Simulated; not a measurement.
# Te (P3_121): how far a G0W0 gap depends on its settings

Aim: test how the G0W0 gap of Te in the database structure moves with the number of bands, the screening cutoff and the other choices.

Code: an electronic-structure code. G0W0, plane waves. No spin polarisation and no zero-point or thermal motion.

## 1. The cell

The cell was relaxed beforehand with r2SCAN+rVV10.

The symmetry is P3_121 (No. 152, trigonal); conventional cell a = 4.471 Å, c = 5.949 Å, 34.33 Å³ an atom. Te has 2 Te at 2.85 Å.

As a file:

```
CELL_PARAMETERS angstrom
4.47126 0.00000 0.00000
-2.23563 3.87222 0.00000
0.00000 0.00000 5.94875
ATOMIC_POSITIONS crystal
Te 0.26419 0.00000 0.33333
Te 0.00000 0.26419 0.66667
Te 0.73581 0.73581 0.00000
```

## 2. 307 empty bands, 120 eV

The input, input.yaml:

```yaml
crystal:
  lattice:
    - [4.4712577277, 0.0, 0.0]
    - [-2.2356288639, 3.872222779, 0.0]
    - [0.0, 0.0, 5.948747011]
  atoms:
    - { symbol: Te, position: [0.2641920669, 0.0, 0.3333333333] }
    - { symbol: Te, position: [0.0, 0.2641920669, 0.6666666667] }
    - { symbol: Te, position: [0.7358079331, 0.7358079331, 0.0] }
kpoints:
  mp_grid: { grid: [6, 6, 4] }
hamiltonian:
  xc: pbe
scf:
  occupations: { method: fixed }
gw:
  n_empty_bands: 307
  ecut_chi: 120
  qp_bands: [v2, c2]
  qp_kpoints: band_edges
  screening: { model: contour_deformation }
```

What it wrote (excerpt; [...] marks lines left out):

```text
[...]
Pseudopotentials: kind: paw
Pseudopotential: Te, paw, valence charge 16, recommended cutoff 420 eV (normal), Te.paw
Functional definition: PBE
[...]
Crystal: 3 atoms, lattice volume = 102.995 Å³
Basis set: ecut = 420 eV, 2041 PW (Γ)
Bands: 29, of which v1, the nominal top of the filled ones, is band 24 counted from 1 (23 counted from 0)
Symmetry: 6 space group operations
Space group: P3121 (ITA 152), of the structure as read, at distance tolerance 4.7e-5 Å
k-points: 24 of 144 (time reversal used)
[...]
SCF iter   1: F=—  HF=-20939.854647 eV  |F-HF|=—  |Δ(HF+E_count)|=         —  Δρ=1.15e-3  dr2=8.00e-4  ethr=1.77e-3  ⟨swp⟩=4.2  Hψ=2630  notcnv=0  defer=67
[...]
    19    26     10.2114   -10.6560    -3.5037   -14.0966  0.6976    10.1488    10.1483  root
    20    23      6.7119   -15.0569     1.5849   -13.1840  0.6733     6.4062     6.4239  root ?
    20    24      8.0565   -15.1568     0.8068   -14.0468  0.7105     7.7317     7.7532  root ?
    20    25      9.5216   -10.6196    -3.2716   -13.8247  0.7137     9.4557     9.4552  root
    20    26     10.8073   -10.5554    -3.9757   -14.4578  0.6738    10.7347    10.7340  root
    23    23      8.5650   -15.2884     0.4965   -14.5042  0.7159     8.2597     8.2774  root
    23    24      8.5650   -15.2884     0.4965   -14.5042  0.7159     8.2597     8.2774  root
    23    25      8.7492   -10.9314    -2.9954   -13.8715  0.7214     8.6944     8.6940  root
    23    26     10.0031   -10.4567    -3.4685   -13.8753  0.7047     9.9535     9.9531  root
```

It took 23 s on 1 × NVIDIA H100 80GB HBM3 with 4 threads of AMD EPYC 7R13 (Zen 3), shared host; peak host memory 2 GiB.

On its 6×6×4 mesh the gap goes from 0.18 eV (PBE) to 0.42 eV, a shift of +0.24 eV, with 307 empty bands and a screening cutoff of 120 eV. The renormalisation factors Z of the two edge bands lie between 0.70 and 0.72.

## 3. 763 empty bands, 220 eV

input.yaml: that of step 2 with these lines changed.

```diff
@@ -16,4 +16,4 @@
 gw:
-  n_empty_bands: 307
-  ecut_chi: 120
+  n_empty_bands: 763
+  ecut_chi: 220
   qp_bands: [v2, c2]
```

What it wrote (excerpt; [...] marks lines left out):

```text
[...]
Pseudopotentials: kind: paw
Pseudopotential: Te, paw, valence charge 16, recommended cutoff 420 eV (normal), Te.paw
Functional definition: PBE
[...]
Crystal: 3 atoms, lattice volume = 102.995 Å³
Basis set: ecut = 420 eV, 2041 PW (Γ)
Bands: 29, of which v1, the nominal top of the filled ones, is band 24 counted from 1 (23 counted from 0)
Symmetry: 6 space group operations
[...]
    20    26     10.8073   -10.5554    -4.1178   -14.4578  0.6746    10.5959    10.5920  root
    23    23      8.5650   -15.2884     0.2744   -14.5042  0.7154     8.1110     8.0552  root ?
    23    24      8.5650   -15.2884     0.2744   -14.5042  0.7154     8.1110     8.0552  root ?
    23    25      8.7492   -10.9314    -3.1371   -13.8715  0.7209     8.5551     8.5523  root
    23    26     10.0031   -10.4567    -3.6037   -13.8753  0.7043     9.8209     9.8180  root
```

Wall time 1.8 min (1 × NVIDIA H100 80GB HBM3 with 4 threads of AMD EPYC 7R13 (Zen 3), shared host); peak host memory 4.5 GiB.

The quasiparticle solution at a band edge is in doubt, so no gap is taken from this run.

## 4. 1402 empty bands, 300 eV

input.yaml: that of step 3 with these lines changed.

```diff
@@ -16,4 +16,4 @@
 gw:
-  n_empty_bands: 763
-  ecut_chi: 220
+  n_empty_bands: 1402
+  ecut_chi: 300
   qp_bands: [v2, c2]
```

What it wrote (excerpt; [...] marks lines left out):

```text
[...]
Pseudopotentials: kind: paw
Pseudopotential: Te, paw, valence charge 16, recommended cutoff 420 eV (normal), Te.paw
Functional definition: PBE
[...]
Crystal: 3 atoms, lattice volume = 102.995 Å³
Basis set: ecut = 420 eV, 2041 PW (Γ)
Bands: 29, of which v1, the nominal top of the filled ones, is band 24 counted from 1 (23 counted from 0)
Symmetry: 6 space group operations
[...]
    20    26     10.8073   -10.5554    -4.1623   -14.4578  0.6742    10.5528    10.5474  root
    23    23      8.5650   -15.2884     0.2518   -14.5042  0.7152     8.0658     8.0326  root
    23    24      8.5650   -15.2884     0.2518   -14.5042  0.7152     8.0658     8.0326  root
    23    25      8.7492   -10.9314    -3.1810   -13.8715  0.7208     8.5123     8.5083  root
    23    26     10.0031   -10.4567    -3.6456   -13.8753  0.7040     9.7802     9.7760  root
```

It took 4 min on 1 × NVIDIA H100 80GB HBM3 with 4 threads of AMD EPYC 7R13 (Zen 3), shared host; peak host memory 8.7 GiB.

With 1402 empty bands and 300 eV for the screening, the 6×6×4 mesh shows 0.18 eV for PBE and 0.48 eV for the quasiparticles (+0.30 eV). The renormalisation factors Z of the two edge bands lie between 0.70 and 0.72.

## 5. Starting from HSE06

input.yaml: that of step 4 with these lines changed.

```diff
@@ -12,3 +12,3 @@
 hamiltonian:
-  xc: pbe
+  xc: hse06
 scf:
@@ -16,4 +16,4 @@
 gw:
-  n_empty_bands: 1402
-  ecut_chi: 300
+  n_empty_bands: 763
+  ecut_chi: 220
   qp_bands: [v2, c2]
```

What it wrote (excerpt; [...] marks lines left out):

```text
[...]
Pseudopotentials: kind: paw
Pseudopotential: Te, paw, valence charge 16, recommended cutoff 420 eV (normal), Te.paw
Functional definition: HSE06
[...]
davidson cushion auto → on  (no smearing: the cushion is to keep the highest requested band from converging to the state above it; pin scf.eigensolver.cushion to override)
Crystal: 3 atoms, lattice volume = 102.995 Å³
Basis set: ecut = 420 eV, 2041 PW (Γ)
[...]
    19    26     10.3937   -10.3218    -3.6245   -13.6842  0.7445    10.1337    10.1316  root
    23    23      8.2320   -15.4404     0.3872   -14.7831  0.7587     7.9596     7.9619  root
    23    24      8.2320   -15.4404     0.3872   -14.7831  0.7587     7.9596     7.9619  root
    23    25      8.8644   -10.5948    -3.2635   -13.6362  0.7634     8.6433     8.6423  root
    23    26     10.1921   -10.1291    -3.5990   -13.4805  0.7491     9.9463     9.9445  root
```

Run time: 2.5 min. Hardware: 1 × NVIDIA H100 80GB HBM3 with 4 threads of AMD EPYC 7R13 (Zen 3), shared host; peak host memory 4.7 GiB.

On its 6×6×4 mesh the gap goes from 0.63 eV (HSE06) to 0.68 eV, a shift of +0.05 eV, with 763 empty bands and a screening cutoff of 220 eV. The renormalisation factors Z of the two edge bands lie between 0.74 and 0.76.

## 6. Starting from r2SCAN

input.yaml: that of step 5 with these lines changed.

```diff
@@ -12,3 +12,3 @@
 hamiltonian:
-  xc: hse06
+  xc: r2scan
 scf:
```

What it wrote (excerpt; [...] marks lines left out):

```text
[...]
Pseudopotentials: kind: paw
Pseudopotential: Te, paw, valence charge 16, recommended cutoff 500 eV (meta_gga), Te.paw
Functional definition: r2SCAN
[...]
Crystal: 3 atoms, lattice volume = 102.995 Å³
Basis set: ecut = 500 eV, 2655 PW (Γ), exchange–correlation on 144×144×180 points (64 copies of the dense FFT grid, shifted against one another)
[...]
    20    26     10.8237   -10.4837    -4.0732   -14.3816  0.6932    10.6503    10.6483  root
    23    23      8.4098   -15.3638     0.4057   -14.6296  0.7343     8.0571     8.0813  root ?
    23    24      8.4098   -15.3638     0.4057   -14.6296  0.7343     8.0571     8.0813  root ?
    23    25      8.7698   -10.8379    -3.1986   -13.8767  0.7390     8.6112     8.6100  root
    23    26      9.9932   -10.3746    -3.5886   -13.8435  0.7237     9.8743     9.8734  root
```

Run time: 76 s. Hardware: 1 × NVIDIA H100 80GB HBM3 with 4 threads of AMD EPYC 7R13 (Zen 3), shared host; peak host memory 4.7 GiB.

The quasiparticle solution at a band edge is in doubt, so no gap is taken from this run.

(Continued in part 2 of 2.)
